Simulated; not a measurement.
# C12H25Br: one molecule under many settings, part 2 of 3

Gaussian basis; the settings change from run to run. Earlier steps stand in the parts before.

## Step 5: r2SCAN50/cc-pVTZ-DK

Options: unrestricted orbitals, the search for lower states set to light.

The input, in.yaml:

```yaml
crystal:
  periodic: [false, false, false]
  atoms:
    - {symbol: C, position_ang: [0.256768, -3.733161, -4.132726]}
    - {symbol: C, position_ang: [1.170759, -2.631698, -3.624734]}
    - {symbol: C, position_ang: [1.039797, -2.390627, -2.129826]}
    - {symbol: C, position_ang: [1.949391, -1.283408, -1.621107]}
    - {symbol: C, position_ang: [1.908908, -1.075866, -0.113455]}
    - {symbol: C, position_ang: [0.566996, -0.601762, 0.422422]}
    - {symbol: C, position_ang: [0.601264, -0.308953, 1.913729]}
    - {symbol: C, position_ang: [-0.749952, 0.062112, 2.513176]}
    - {symbol: C, position_ang: [-1.428096, 1.281041, 1.897006]}
    - {symbol: C, position_ang: [-0.615466, 2.560253, 2.014997]}
    - {symbol: C, position_ang: [-1.272667, 3.777396, 1.380788]}
    - {symbol: C, position_ang: [-2.638178, 4.138861, 1.914783]}
    - {symbol: Br, position_ang: [-2.610384, 4.557005, 3.822352]}
    - {symbol: H, position_ang: [-0.793113, -3.493085, -3.941500]}
    - {symbol: H, position_ang: [0.471495, -4.683396, -3.635262]}
    - {symbol: H, position_ang: [0.371052, -3.888352, -5.208054]}
    - {symbol: H, position_ang: [0.955816, -1.698819, -4.159377]}
    - {symbol: H, position_ang: [2.212658, -2.879521, -3.859273]}
    - {symbol: H, position_ang: [-0.005168, -2.155100, -1.898116]}
    - {symbol: H, position_ang: [1.266518, -3.320450, -1.591725]}
    - {symbol: H, position_ang: [1.688337, -0.342839, -2.123167]}
    - {symbol: H, position_ang: [2.979213, -1.509018, -1.921828]}
    - {symbol: H, position_ang: [2.187845, -2.010808, 0.388930]}
    - {symbol: H, position_ang: [2.676022, -0.344067, 0.166028]}
    - {symbol: H, position_ang: [0.263603, 0.296356, -0.129465]}
    - {symbol: H, position_ang: [-0.205146, -1.354119, 0.224064]}
    - {symbol: H, position_ang: [1.330708, 0.485581, 2.108736]}
    - {symbol: H, position_ang: [0.982427, -1.192303, 2.438952]}
    - {symbol: H, position_ang: [-1.424765, -0.796687, 2.420226]}
    - {symbol: H, position_ang: [-0.625855, 0.235067, 3.588300]}
    - {symbol: H, position_ang: [-2.394189, 1.414617, 2.394718]}
    - {symbol: H, position_ang: [-1.654794, 1.088428, 0.841281]}
    - {symbol: H, position_ang: [0.361321, 2.424076, 1.541078]}
    - {symbol: H, position_ang: [-0.416852, 2.767699, 3.072095]}
    - {symbol: H, position_ang: [-0.611976, 4.643935, 1.475788]}
    - {symbol: H, position_ang: [-1.401446, 3.600401, 0.303928]}
    - {symbol: H, position_ang: [-3.358196, 3.329912, 1.811054]}
    - {symbol: H, position_ang: [-3.034667, 5.031255, 1.435227]}
basis:
  gaussian: {orbitals: cc-pVTZ-DK}
magnetization: {spin_polarized: true, initial_magnetization: 0}
hamiltonian: {xc: {name: r2SCAN50}}
scf: {lower_state_search: light}
output: {forces: true}
```

Run with:

```sh
$ dft run in.yaml --threads 11 --pin off --events-out ev --progress --plain --max-ram 174080MiB --backend cuda --devices 0, --max-vram 75GiB
```

The program printed:

```text
Functional definition: r2SCAN50
  name "r2SCAN50"
  cite "Bursch, Neugebauer, Ehlert & Grimme, J. Chem. Phys. 156, 134105 (2022) doi:10.1063/5.0086040"
  cite "Furness, Kaplan, Ning, Perdew & Sun, J. Phys. Chem. Lett. 11, 8208 (2020) doi:10.1021/acs.jpclett.0c02405"
  cite "Furness, Kaplan, Ning, Perdew & Sun, J. Phys. Chem. Lett. 11, 9248 (2020) doi:10.1021/acs.jpclett.0c03077"
  parent r2scan
  parameter a = 0.5
  parameter k0 = 0.174
  parameter k1 = 0.065
  parameter a1 = 4.9479
  exchange = (1 - a)*r2scan_x(k0 = k0, k1 = k1, a1 = a1) + a*exact_x
  correlation = r2scan_c
4281 factors; their error is unknown
mean field evaluation 1: about -83756.1767 eV, gradient 5.6e1 eV
mean field evaluation 2: about -83760.7256 eV, gradient 4.6e1 eV
mean field evaluation 4: about -83771.1812 eV, gradient 2.1e0 eV
mean field evaluation 8: about -83771.2217 eV, gradient 1.0e-1 eV
mean field evaluation 16: about -83771.7886 eV, gradient 3.6e-4 eV
mean field -83771.78862867 eV, -3078.5564495460 hartree, gradient 3.0e-5 eV, S^2 0.000000; 0 other end points of the search recorded, 0 dependent functions left out
the calculation of the forces begins
reference -83771.78864349 eV, -3078.5564500903 hartree; 66, 66 occupied and 687, 687 virtual orbitals, 4281 factors
Total energy: -83771.78864349 eV, -3078.5564500903 hartree
Relativity: scalar
Atom 0 at     0.256768    -3.733161    -4.132726 Å, force    -0.061003    -0.069384    -0.009756 eV/Å
Atom 1 at     1.170759    -2.631698    -3.624734 Å, force     0.090709     0.080416    -0.065197 eV/Å
Atom 2 at     1.039797    -2.390627    -2.129826 Å, force    -0.087900    -0.077433     0.076709 eV/Å
Atom 3 at     1.949391    -1.283408    -1.621107 Å, force     0.060990     0.066134    -0.092983 eV/Å
Atom 4 at     1.908908    -1.075866    -0.113455 Å, force     0.092637    -0.029600     0.086548 eV/Å
Atom 5 at     0.566996    -0.601762     0.422422 Å, force    -0.109230     0.011874    -0.077484 eV/Å
Atom 6 at     0.601264    -0.308953     1.913729 Å, force     0.119699    -0.004726     0.060402 eV/Å
Atom 7 at    -0.749952     0.062112     2.513176 Å, force    -0.045305    -0.057206     0.079237 eV/Å
Atom 8 at    -1.428096     1.281041     1.897006 Å, force    -0.105198    -0.003971    -0.061451 eV/Å
Atom 9 at    -0.615466     2.560253     2.014997 Å, force     0.102241     0.011240     0.078491 eV/Å
Atom 10 at    -1.272667     3.777396     1.380788 Å, force     0.052748     0.061743    -0.071778 eV/Å
Atom 11 at    -2.638178     4.138861     1.914783 Å, force    -0.129909    -0.001733    -0.052035 eV/Å
Atom 12 at    -2.610384     4.557005     3.822352 Å, force     0.010592    -0.068167    -0.320659 eV/Å
Atom 13 at    -0.793113    -3.493085    -3.941500 Å, force     0.327939    -0.064311    -0.053092 eV/Å
Atom 14 at     0.471495    -4.683396    -3.635262 Å, force    -0.058352     0.300712    -0.147576 eV/Å
Atom 15 at     0.371052    -3.888352    -5.208054 Å, force    -0.028049     0.056256     0.335033 eV/Å
Atom 16 at     0.955816    -1.698819    -4.159377 Å, force     0.057621    -0.290891     0.170749 eV/Å
Atom 17 at     2.212658    -2.879521    -3.859273 Å, force    -0.325171     0.068763     0.078344 eV/Å
Atom 18 at    -0.005168    -2.155100    -1.898116 Å, force     0.320272    -0.064643    -0.080329 eV/Å
Atom 19 at     1.266518    -3.320450    -1.591725 Å, force    -0.061487     0.281561    -0.167977 eV/Å
Atom 20 at     1.688337    -0.342839    -2.123167 Å, force     0.071156    -0.288271     0.155425 eV/Å
Atom 21 at     2.979213    -1.509018    -1.921828 Å, force    -0.318566     0.060501     0.097893 eV/Å
Atom 22 at     2.187845    -2.010808     0.388930 Å, force    -0.092800     0.280597    -0.156056 eV/Å
Atom 23 at     2.676022    -0.344067     0.166028 Å, force    -0.240872    -0.218627    -0.091253 eV/Å
Atom 24 at     0.263603     0.296356    -0.129465 Å, force     0.099689    -0.262023     0.169437 eV/Å
Atom 25 at    -0.205146    -1.354119     0.224064 Å, force     0.237571     0.221768     0.068333 eV/Å
Atom 26 at     1.330708     0.485581     2.108736 Å, force    -0.227180    -0.238980    -0.063796 eV/Å
Atom 27 at     0.982427    -1.192303     2.438952 Å, force    -0.125508     0.264407    -0.165701 eV/Å
Atom 28 at    -1.424765    -0.796687     2.420226 Å, force     0.209916     0.266805     0.018592 eV/Å
Atom 29 at    -0.625855     0.235067     3.588300 Å, force    -0.031739    -0.044967    -0.335385 eV/Å
Atom 30 at    -2.394189     1.414617     2.394718 Å, force     0.300505    -0.035464    -0.140232 eV/Å
Atom 31 at    -1.654794     1.088428     0.841281 Å, force     0.074296     0.059275     0.317454 eV/Å
Atom 32 at     0.361321     2.424076     1.541078 Å, force    -0.306331     0.039359     0.130376 eV/Å
Atom 33 at    -0.416852     2.767699     3.072095 Å, force    -0.068839    -0.067804    -0.324344 eV/Å
Atom 34 at    -0.611976     4.643935     1.475788 Å, force    -0.212428    -0.273402    -0.015639 eV/Å
Atom 35 at    -1.401446     3.600401     0.303928 Å, force     0.025067     0.049757     0.333229 eV/Å
Atom 36 at    -3.358196     3.329912     1.811054 Å, force     0.241547     0.266051     0.055665 eV/Å
Atom 37 at    -3.034667     5.031255     1.435227 Å, force     0.140672    -0.285615     0.180805 eV/Å
Dipole moment:     0.081050    -0.151278    -0.425920 e Å
```

It took 8 s on 1 × H100 with 11 threads of AMD EPYC 7R13, shared host.

Largest force 0.366 eV/Å, dipole 2.21 D, ⟨S²⟩ 0.000.

## Step 6: RPBE/def2-TZVPP

Set apart from the defaults: atoms shaken by 0.03 Å.

The input, in.yaml:

```yaml
crystal:
  periodic: [false, false, false]
  atoms:
    - {symbol: C, position_ang: [0.230648, -3.738819, -4.105669]}
    - {symbol: C, position_ang: [1.130053, -2.600905, -3.616337]}
    - {symbol: C, position_ang: [1.055296, -2.370030, -2.200539]}
    - {symbol: C, position_ang: [2.000604, -1.260772, -1.672260]}
    - {symbol: C, position_ang: [1.873402, -1.048339, -0.111540]}
    - {symbol: C, position_ang: [0.581535, -0.643232, 0.364122]}
    - {symbol: C, position_ang: [0.594914, -0.334288, 1.855196]}
    - {symbol: C, position_ang: [-0.708936, 0.112400, 2.552991]}
    - {symbol: C, position_ang: [-1.411827, 1.270190, 1.848380]}
    - {symbol: C, position_ang: [-0.579176, 2.555259, 2.006595]}
    - {symbol: C, position_ang: [-1.263924, 3.763137, 1.357666]}
    - {symbol: C, position_ang: [-2.642874, 4.130414, 1.914844]}
    - {symbol: Br, position_ang: [-2.631500, 4.575980, 3.825338]}
    - {symbol: H, position_ang: [-0.770972, -3.481664, -4.019256]}
    - {symbol: H, position_ang: [0.471380, -4.715627, -3.635222]}
    - {symbol: H, position_ang: [0.419719, -3.887608, -5.212622]}
    - {symbol: H, position_ang: [1.011181, -1.693022, -4.153491]}
    - {symbol: H, position_ang: [2.220403, -2.865576, -3.848905]}
    - {symbol: H, position_ang: [0.003679, -2.122759, -1.903122]}
    - {symbol: H, position_ang: [1.292219, -3.342019, -1.605607]}
    - {symbol: H, position_ang: [1.666273, -0.303357, -2.054245]}
    - {symbol: H, position_ang: [2.998775, -1.521178, -1.927481]}
    - {symbol: H, position_ang: [2.138011, -2.026729, 0.385866]}
    - {symbol: H, position_ang: [2.652376, -0.322249, 0.146377]}
    - {symbol: H, position_ang: [0.305614, 0.312489, -0.135666]}
    - {symbol: H, position_ang: [-0.249064, -1.315532, 0.243785]}
    - {symbol: H, position_ang: [1.338267, 0.486056, 2.135409]}
    - {symbol: H, position_ang: [0.925391, -1.201489, 2.419154]}
    - {symbol: H, position_ang: [-1.425950, -0.815224, 2.409245]}
    - {symbol: H, position_ang: [-0.586848, 0.257431, 3.576800]}
    - {symbol: H, position_ang: [-2.431561, 1.448247, 2.435515]}
    - {symbol: H, position_ang: [-1.599584, 1.088272, 0.840341]}
    - {symbol: H, position_ang: [0.349976, 2.423373, 1.537858]}
    - {symbol: H, position_ang: [-0.423903, 2.799975, 3.091469]}
    - {symbol: H, position_ang: [-0.646882, 4.668881, 1.483491]}
    - {symbol: H, position_ang: [-1.403350, 3.597835, 0.276104]}
    - {symbol: H, position_ang: [-3.351055, 3.349530, 1.805976]}
    - {symbol: H, position_ang: [-3.080926, 5.035273, 1.424730]}
basis:
  gaussian: {orbitals: def2-TZVPP}
hamiltonian: {xc: {name: RPBE}}
```

Same command.

The program printed, cut to the lines that bear on the results:

```text
Functional definition: RPBE
  name "RPBE"
  cite "Hammer, Hansen & Nørskov, Phys. Rev. B 59, 7413 (1999) doi:10.1103/PhysRevB.59.7413"
  cite "Perdew, Burke & Ernzerhof, Phys. Rev. Lett. 77, 3865 (1996) doi:10.1103/PhysRevLett.77.3865"
[...]
4011 factors; their error is unknown
[...]
mean field -82899.19959691 eV, -3046.4893940909 hartree, gradient 5.2e-5 eV, S^2 0.000000; 0 other end points of the search recorded, 0 dependent functions left out
reference -82899.19968138 eV, -3046.4893971950 hartree; 66, 66 occupied and 704, 704 virtual orbitals, 4011 factors
Total energy: -82899.19968138 eV, -3046.4893971950 hartree
```

Wall time 3.1 s (1 × H100 with 11 threads of AMD EPYC 7R13, shared host).

## Step 7: wB97X-V/cc-pVTZ-DK

This run has coordinates scaled by 0.92, high accuracy.

The input, in.yaml:

```yaml
crystal:
  periodic: [false, false, false]
  atoms:
    - {symbol: C, position_ang: [0.236227, -3.434508, -3.802108]}
    - {symbol: C, position_ang: [1.077098, -2.421162, -3.334755]}
    - {symbol: C, position_ang: [0.956614, -2.199377, -1.959440]}
    - {symbol: C, position_ang: [1.793439, -1.180735, -1.491419]}
    - {symbol: C, position_ang: [1.756195, -0.989797, -0.104379]}
    - {symbol: C, position_ang: [0.521637, -0.553621, 0.388628]}
    - {symbol: C, position_ang: [0.553162, -0.284237, 1.760630]}
    - {symbol: C, position_ang: [-0.689956, 0.057143, 2.312122]}
    - {symbol: C, position_ang: [-1.313848, 1.178557, 1.745246]}
    - {symbol: C, position_ang: [-0.566229, 2.355433, 1.853798]}
    - {symbol: C, position_ang: [-1.170853, 3.475204, 1.270325]}
    - {symbol: C, position_ang: [-2.427124, 3.807753, 1.761600]}
    - {symbol: Br, position_ang: [-2.401553, 4.192445, 3.516564]}
    - {symbol: H, position_ang: [-0.729664, -3.213639, -3.626180]}
    - {symbol: H, position_ang: [0.433775, -4.308724, -3.344441]}
    - {symbol: H, position_ang: [0.341368, -3.577284, -4.791409]}
    - {symbol: H, position_ang: [0.879350, -1.562914, -3.826627]}
    - {symbol: H, position_ang: [2.035646, -2.649159, -3.550531]}
    - {symbol: H, position_ang: [-0.004755, -1.982692, -1.746267]}
    - {symbol: H, position_ang: [1.165197, -3.054814, -1.464387]}
    - {symbol: H, position_ang: [1.553270, -0.315412, -1.953314]}
    - {symbol: H, position_ang: [2.740876, -1.388296, -1.768082]}
    - {symbol: H, position_ang: [2.012817, -1.849943, 0.357816]}
    - {symbol: H, position_ang: [2.461940, -0.316542, 0.152746]}
    - {symbol: H, position_ang: [0.242515, 0.272648, -0.119108]}
    - {symbol: H, position_ang: [-0.188734, -1.245789, 0.206139]}
    - {symbol: H, position_ang: [1.224252, 0.446734, 1.940037]}
    - {symbol: H, position_ang: [0.903833, -1.096919, 2.243836]}
    - {symbol: H, position_ang: [-1.310783, -0.732952, 2.226608]}
    - {symbol: H, position_ang: [-0.575787, 0.216262, 3.301236]}
    - {symbol: H, position_ang: [-2.202654, 1.301448, 2.203140]}
    - {symbol: H, position_ang: [-1.522410, 1.001354, 0.773979]}
    - {symbol: H, position_ang: [0.332415, 2.230150, 1.417791]}
    - {symbol: H, position_ang: [-0.383503, 2.546283, 2.826327]}
    - {symbol: H, position_ang: [-0.563018, 4.272420, 1.357725]}
    - {symbol: H, position_ang: [-1.289331, 3.312369, 0.279614]}
    - {symbol: H, position_ang: [-3.089541, 3.063519, 1.666169]}
    - {symbol: H, position_ang: [-2.791893, 4.628754, 1.320408]}
basis:
  gaussian: {orbitals: cc-pVTZ-DK}
hamiltonian: {xc: {name: wB97X-V}}
accuracy: high
output: {forces: true}
```

Same command.

The program printed:

```text
Functional definition: wB97X-V
  name "wB97X-V"
  cite "Mardirossian & Head-Gordon, Phys. Chem. Chem. Phys. 16, 9904 (2014) doi:10.1039/C3CP54374A"
  cite "Becke, J. Chem. Phys. 107, 8554 (1997) doi:10.1063/1.475007"
  cite "Vydrov & Van Voorhis, J. Chem. Phys. 133, 244103 (2010) doi:10.1063/1.3521275"
  parameter omega = 0.3/bohr
  parameter cx = 0.167
  parameter cx1 = 0.603
  parameter cx2 = 1.194
  parameter css0 = 0.556
  parameter css1 = -0.257
  parameter cos0 = 1.219
  parameter cos1 = -1.850
  parameter b = 6.0
  parameter c = 0.01
  exchange = spin_sum(e_x_unif_sr(omega)*poly(b97_u_x, 1 - cx, cx1, cx2)) + cx*exact_x_sr(omega) + exact_x_lr(omega)
  correlation = spin_sum(e_c_pw_same_spin*poly(b97_u_same, css0, css1))
      + integral(e_c_pw_opposite_spin*poly(b97_u_opposite, cos0, cos1)) + vv10(b, c)
13571 factors; integrals over basis functions are off by at most 2.4e-7 eV
1137 factors; integrals over basis functions are off by at most 2.7e-9 eV
mean field evaluation 1: about -83748.1493 eV, gradient 9.1e1 eV
mean field evaluation 2: about -83756.9961 eV, gradient 6.5e1 eV
mean field evaluation 4: about -83765.9759 eV, gradient 2.3e0 eV
mean field evaluation 8: about -83766.3317 eV, gradient 1.6e-1 eV
mean field evaluation 16: about -83766.3317 eV, gradient 7.6e-5 eV
mean field -83766.33174163 eV, -3078.3559126461 hartree, gradient 6.3e-8 eV, S^2 0.000000; 0 other end points of the search recorded, 0 dependent functions left out
the calculation of the forces begins
reference -83766.33174130 eV, -3078.3559126340 hartree; 66, 66 occupied and 687, 687 virtual orbitals, 13571 factors
Total energy: -83766.33174130 eV, -3078.3559126340 hartree
Relativity: scalar
Atom 0 at     0.236227    -3.434508    -3.802108 Å, force    -0.568236    -0.758893    -0.611794 eV/Å
Atom 1 at     1.077098    -2.421162    -3.334755 Å, force     0.504767     0.357616    -0.701712 eV/Å
Atom 2 at     0.956614    -2.199377    -1.959440 Å, force    -0.492049    -0.339493     0.493737 eV/Å
Atom 3 at     1.793439    -1.180735    -1.491419 Å, force     0.698141     0.477492    -0.382498 eV/Å
Atom 4 at     1.756195    -0.989797    -0.104379 Å, force     0.848781    -0.042711     0.354083 eV/Å
Atom 5 at     0.521637    -0.553621     0.388628 Å, force    -0.657085     0.066656    -0.436584 eV/Å
Atom 6 at     0.553162    -0.284237     1.760630 Å, force     0.612091    -0.055487     0.673677 eV/Å
Atom 7 at    -0.689956     0.057143     2.312122 Å, force    -0.445219    -0.556434     0.812894 eV/Å
Atom 8 at    -1.313848     1.178557     1.745246 Å, force    -0.877720    -0.141936    -0.303475 eV/Å
Atom 9 at    -0.566229     2.355433     1.853798 Å, force     0.914000     0.079216     0.251261 eV/Å
Atom 10 at    -1.170853     3.475204     1.270325 Å, force     0.717683     0.495045    -0.959083 eV/Å
Atom 11 at    -2.427124     3.807753     1.761600 Å, force    -1.004663     0.464649     0.720968 eV/Å
Atom 12 at    -2.401553     4.192445     3.516564 Å, force    -0.120809     0.994994     4.166775 eV/Å
Atom 13 at    -0.729664    -3.213639    -3.626180 Å, force    -3.716616     0.742127     0.623473 eV/Å
Atom 14 at     0.433775    -4.308724    -3.344441 Å, force     0.669613    -3.383768     1.685031 eV/Å
Atom 15 at     0.341368    -3.577284    -4.791409 Å, force     0.290467    -0.667383    -3.791027 eV/Å
Atom 16 at     0.879350    -1.562914    -3.826627 Å, force    -0.635558     3.266053    -1.899852 eV/Å
Atom 17 at     2.035646    -2.649159    -3.550531 Å, force     3.650675    -0.761736    -0.879578 eV/Å
Atom 18 at    -0.004755    -1.982692    -1.746267 Å, force    -3.654688     0.708916     0.831372 eV/Å
Atom 19 at     1.165197    -3.054814    -1.464387 Å, force     0.689524    -3.247345     1.915989 eV/Å
Atom 20 at     1.553270    -0.315412    -1.953314 Å, force    -0.804110     3.284144    -1.797475 eV/Å
Atom 21 at     2.740876    -1.388296    -1.768082 Å, force     3.590943    -0.704701    -1.150111 eV/Å
Atom 22 at     2.012817    -1.849943     0.357816 Å, force     1.068195    -3.210970     1.796179 eV/Å
Atom 23 at     2.461940    -0.316542     0.152746 Å, force     2.721958     2.482980     1.077286 eV/Å
Atom 24 at     0.242515     0.272648    -0.119108 Å, force    -1.119455     3.071553    -1.997150 eV/Å
Atom 25 at    -0.188734    -1.245789     0.206139 Å, force    -2.768241    -2.538004    -0.719099 eV/Å
Atom 26 at     1.224252     0.446734     1.940037 Å, force     2.629253     2.661269     0.747360 eV/Å
Atom 27 at     0.903833    -1.096919     2.243836 Å, force     1.443340    -3.022413     1.853343 eV/Å
Atom 28 at    -1.310783    -0.732952     2.226608 Å, force    -2.341839    -3.049885    -0.192798 eV/Å
Atom 29 at    -0.575787     0.216262     3.301236 Å, force     0.325491     0.530257     3.802565 eV/Å
Atom 30 at    -2.202654     1.301448     2.203140 Å, force    -3.433121     0.421800     1.628492 eV/Å
Atom 31 at    -1.522410     1.001354     0.773979 Å, force    -0.941849    -0.638284    -3.653752 eV/Å
Atom 32 at     0.332415     2.230150     1.417791 Å, force     3.476496    -0.443827    -1.538831 eV/Å
Atom 33 at    -0.383503     2.546283     2.826327 Å, force     0.868774     0.656270     3.670421 eV/Å
Atom 34 at    -0.563018     4.272420     1.357725 Å, force     2.341742     3.091934     0.206317 eV/Å
Atom 35 at    -1.289331     3.312369     0.279614 Å, force    -0.290007    -0.542152    -3.733380 eV/Å
Atom 36 at    -3.089541     3.063519     1.666169 Å, force    -2.659291    -2.814744    -0.638991 eV/Å
Atom 37 at    -2.791893     4.628754     1.320408 Å, force    -1.531378     3.067195    -1.924036 eV/Å
Dipole moment:     0.070860    -0.127447    -0.378675 e Å
```

Run time: 26 s. Hardware: 1 × H100 with 11 threads of AMD EPYC 7R13, shared host; peak host memory 4.2 GiB.

Largest force 4.286 eV/Å, dipole 1.95 D.

(Part 2 of 3 ends here.)
